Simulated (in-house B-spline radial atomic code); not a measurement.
# Os³⁺: a fraction of an electron removed from 5d, part 2 of 2

How does the LDA (VWN5) energy of Os³⁺ change when part of an electron is removed from 5d?

Calculated with an in-house B-spline radial atomic code; scalar-relativistic (X2C) LDA (VWN5), spin-polarised. How does the LDA (VWN5) energy of Os³⁺ change when part of an electron is removed from 5d?

### 10 0.8 electron removed from 5d

Input settings:

```ini
Z = 76
electrons = 72.2
configuration = [Xe] 4f14 5d4.2
hamiltonian = x2c
method = lda,vwn
spin_polarised = True
nucleus = fermi
rms_radius = 5.4126
mass_number = 192
atomic_mass = 191.961478765
speed_of_light = 137.035999084
```

Results of the run:

```text
{
  "status": "converged",
  "scf [iteration, energy, orbital gradient]": [
    [1, -17239.7918895, 0.572],
    [2, -17241.3491067, 0.104],
    [3, -17241.573511, 0.0321],
    [4, -17241.5955088, 0.00948],
    [5, -17241.5971756, 0.00555],
    [6, -17241.5978669, 0.00351],
    [7, -17241.5980439, 0.000489],
    [8, -17241.5980485, 6.33e-05],
    [9, -17241.5980486, 1.1e-06],
    [10, -17241.5980486, 3.11e-08]
  ],
  "energy [hartree]": {"total": -17241.5980486, "kinetic": 19573.3835685, "nuclear": -43116.9448034, "coulomb": 6634.468072, "xc": -332.504885637},
  "orbitals [hartree, bohr; first row names the columns]": [
    ["name", "occ", "eps", "<r>"],
    ["1s up", 1.0, -2704.1485, 0.016931],
    ["1s down", 1.0, -2704.1485, 0.016931],
    ["2s up", 1.0, -472.26875, 0.074135],
    ["2s down", 1.0, -472.25837, 0.074135],
    ["2p up", 3.0, -413.27559, 0.066702],
    ["2p down", 3.0, -413.26697, 0.066701],
    ["3s up", 1.0, -111.11995, 0.19358],
    ["3s down", 1.0, -111.11506, 0.19358],
    ["3p up", 3.0, -93.694404, 0.19386],
    ["3p down", 3.0, -93.689208, 0.19386],
    ["3d up", 5.0, -73.427448, 0.17622],
    ["3d down", 5.0, -73.419747, 0.17622],
    ["4s up", 1.0, -24.670005, 0.43221],
    ["4s down", 1.0, -24.65955, 0.4322],
    ["4p up", 3.0, -18.916907, 0.45887],
    ["4p down", 3.0, -18.906358, 0.4588],
    ["4d up", 5.0, -11.577352, 0.48959],
    ["4d down", 5.0, -11.564629, 0.48929],
    ["5s up", 1.0, -4.9541255, 1.0034],
    ["5s down", 1.0, -4.8742712, 0.99771],
    ["5p up", 3.0, -3.4650239, 1.1521],
    ["5p down", 3.0, -3.3672926, 1.145],
    ["4f up", 7.0, -3.5035515, 0.55691],
    ["4f down", 7.0, -3.4829086, 0.55371],
    ["5d up", 4.2, -1.725324, 1.5476]
  ],
  "sum_r [bohr^k]": {"-1": 587.7251, "1": 35.57335, "2": 33.40516},
  "energy_minus_base [hartree]": 1.22586393
}
```

Run time: 0.17 s. Hardware: 1 thread, shared host.

### 11 0.88 electron removed from 5d

Settings: those of step 10 with these lines changed.

```diff
@@ -1,4 +1,4 @@
 Z = 76
-electrons = 72.2
-configuration = [Xe] 4f14 5d4.2
+electrons = 72.12
+configuration = [Xe] 4f14 5d4.12
 hamiltonian = x2c
```

Results of the run:

```text
{
  "status": "converged",
  "scf [iteration, energy, orbital gradient]": [
    [1, -17239.6126907, 0.572],
    [2, -17241.1882992, 0.107],
    [3, -17241.432541, 0.0343],
    [4, -17241.4557896, 0.00961],
    [5, -17241.4574444, 0.0058],
    [6, -17241.4582742, 0.00351],
    [7, -17241.4584425, 0.000489],
    [8, -17241.4584472, 6.24e-05],
    [9, -17241.4584472, 1.11e-06],
    [10, -17241.4584472, 2.93e-08]
  ],
  "energy [hartree]": {"total": -17241.4584472, "kinetic": 19573.2527369, "nuclear": -43113.4003149, "coulomb": 6631.1459989, "xc": -332.456868123},
  "orbitals [hartree, bohr; first row names the columns]": [
    ["name", "occ", "eps", "<r>"],
    ["1s up", 1.0, -2704.1953, 0.016931],
    ["1s down", 1.0, -2704.1953, 0.016931],
    ["2s up", 1.0, -472.31568, 0.074135],
    ["2s down", 1.0, -472.30542, 0.074135],
    ["2p up", 3.0, -413.32253, 0.066702],
    ["2p down", 3.0, -413.31401, 0.066701],
    ["3s up", 1.0, -111.16649, 0.19358],
    ["3s down", 1.0, -111.16165, 0.19358],
    ["3p up", 3.0, -93.74094, 0.19386],
    ["3p down", 3.0, -93.735801, 0.19386],
    ["3d up", 5.0, -73.474046, 0.17622],
    ["3d down", 5.0, -73.466431, 0.17622],
    ["4s up", 1.0, -24.716309, 0.43221],
    ["4s down", 1.0, -24.705971, 0.4322],
    ["4p up", 3.0, -18.963199, 0.45887],
    ["4p down", 3.0, -18.952767, 0.4588],
    ["4d up", 5.0, -11.623619, 0.48959],
    ["4d down", 5.0, -11.611035, 0.48929],
    ["5s up", 1.0, -4.9986713, 1.003],
    ["5s down", 1.0, -4.9197601, 0.99743],
    ["5p up", 3.0, -3.5083745, 1.1512],
    ["5p down", 3.0, -3.4118408, 1.1442],
    ["4f up", 7.0, -3.5496076, 0.5568],
    ["4f down", 7.0, -3.5292023, 0.55365],
    ["5d up", 4.12, -1.7647445, 1.5424]
  ],
  "sum_r [bohr^k]": {"-1": 587.6784, "1": 35.4211, "2": 33.08481},
  "energy_minus_base [hartree]": 1.3654653
}
```

Wall time 0.17 s (1 thread, shared host).

### 12 1 electron removed from 5d

Settings: those of step 11 with these lines changed.

```diff
@@ -1,4 +1,4 @@
 Z = 76
-electrons = 72.12
-configuration = [Xe] 4f14 5d4.12
+electrons = 72.0
+configuration = [Xe] 4f14 5d4
 hamiltonian = x2c
```

Results of the run:

```text
{
  "status": "converged",
  "scf [iteration, energy, orbital gradient]": [
    [1, -17239.3362174, 0.571],
    [2, -17240.9366149, 0.114],
    [3, -17241.2150328, 0.0375],
    [4, -17241.2402721, 0.00984],
    [5, -17241.2419026, 0.00616],
    [6, -17241.2429531, 0.00346],
    [7, -17241.2431067, 0.000484],
    [8, -17241.2431113, 6.07e-05],
    [9, -17241.2431113, 1.12e-06],
    [10, -17241.2431113, 2.68e-08]
  ],
  "energy [hartree]": {"total": -17241.2431114, "kinetic": 19573.0507828, "nuclear": -43108.0401333, "coulomb": 6626.13052262, "xc": -332.384283444},
  "orbitals [hartree, bohr; first row names the columns]": [
    ["name", "occ", "eps", "<r>"],
    ["1s up", 1.0, -2704.266, 0.016931],
    ["1s down", 1.0, -2704.2661, 0.016931],
    ["2s up", 1.0, -472.38666, 0.074135],
    ["2s down", 1.0, -472.37658, 0.074135],
    ["2p up", 3.0, -413.39353, 0.066702],
    ["2p down", 3.0, -413.38516, 0.066701],
    ["3s up", 1.0, -111.23685, 0.19358],
    ["3s down", 1.0, -111.23209, 0.19358],
    ["3p up", 3.0, -93.811301, 0.19386],
    ["3p down", 3.0, -93.806249, 0.19386],
    ["3d up", 5.0, -73.544502, 0.17622],
    ["3d down", 5.0, -73.537019, 0.17622],
    ["4s up", 1.0, -24.786304, 0.43221],
    ["4s down", 1.0, -24.776147, 0.4322],
    ["4p up", 3.0, -19.033175, 0.45887],
    ["4p down", 3.0, -19.022924, 0.4588],
    ["4d up", 5.0, -11.693555, 0.48958],
    ["4d down", 5.0, -11.681188, 0.48928],
    ["5s up", 1.0, -5.0659389, 1.0024],
    ["5s down", 1.0, -4.98848, 0.997],
    ["5p up", 3.0, -3.5738139, 1.1497],
    ["5p down", 3.0, -3.4791191, 1.143],
    ["4f up", 7.0, -3.6192164, 0.55663],
    ["4f down", 7.0, -3.5991782, 0.55355],
    ["5d up", 4.0, -1.8242597, 1.5348]
  ],
  "sum_r [bohr^k]": {"-1": 587.6079, "1": 35.19466, "2": 32.61275},
  "energy_minus_base [hartree]": 1.58080119
}
```

It took 0.17 s on 1 thread, shared host.

### 13 The energy along the path

What follows sums up all 2 parts.

| fraction | energy change (eV) | less the straight line (eV) | level 5d up (eV) | sum of <r²> (bohr²) |
| --- | --- | --- | --- | --- |
| 0 | 0.0000 | 0.0000 | -36.546 | 36.893 |
| 0.11 | 4.0966 | -0.6351 | -37.940 | 36.379 |
| 0.14 | 5.2406 | -0.7816 | -38.322 | 36.241 |
| 0.35 | 13.5710 | -1.4845 | -41.022 | 35.299 |
| 0.43 | 16.8944 | -1.6024 | -42.062 | 34.950 |
| 0.5 | 19.8707 | -1.6372 | -42.977 | 34.649 |
| 0.56 | 22.4729 | -1.6159 | -43.765 | 34.395 |
| 0.7 | 28.7293 | -1.3817 | -45.616 | 33.812 |
| 0.8 | 33.3575 | -1.0552 | -46.948 | 33.405 |
| 0.88 | 37.1562 | -0.6977 | -48.021 | 33.085 |
| 1 | 43.0158 | 0.0000 | -49.641 | 32.613 |

What this shows: From fraction 0 to 1 the energy changes by 43.016 eV. It sags under the straight line by up to 1.64 eV (at 0.5); exact theory is straight between whole electron numbers, so this convex bend is an error (delocalisation) that favours fractional charges. Slater's transition state, the slope from the orbital energy at fraction 0.5 (Janak's theorem), gives 42.977 eV for the whole step. The tabulated ionisation energy is 41 ± 1.7 eV (tabulated theoretical; NIST Atomic Spectra Database), so the whole step is off by +2.02 eV, and minus the highest level at fraction 0 (36.546 eV) by -4.45 eV. Spin-orbit coupling is left out.
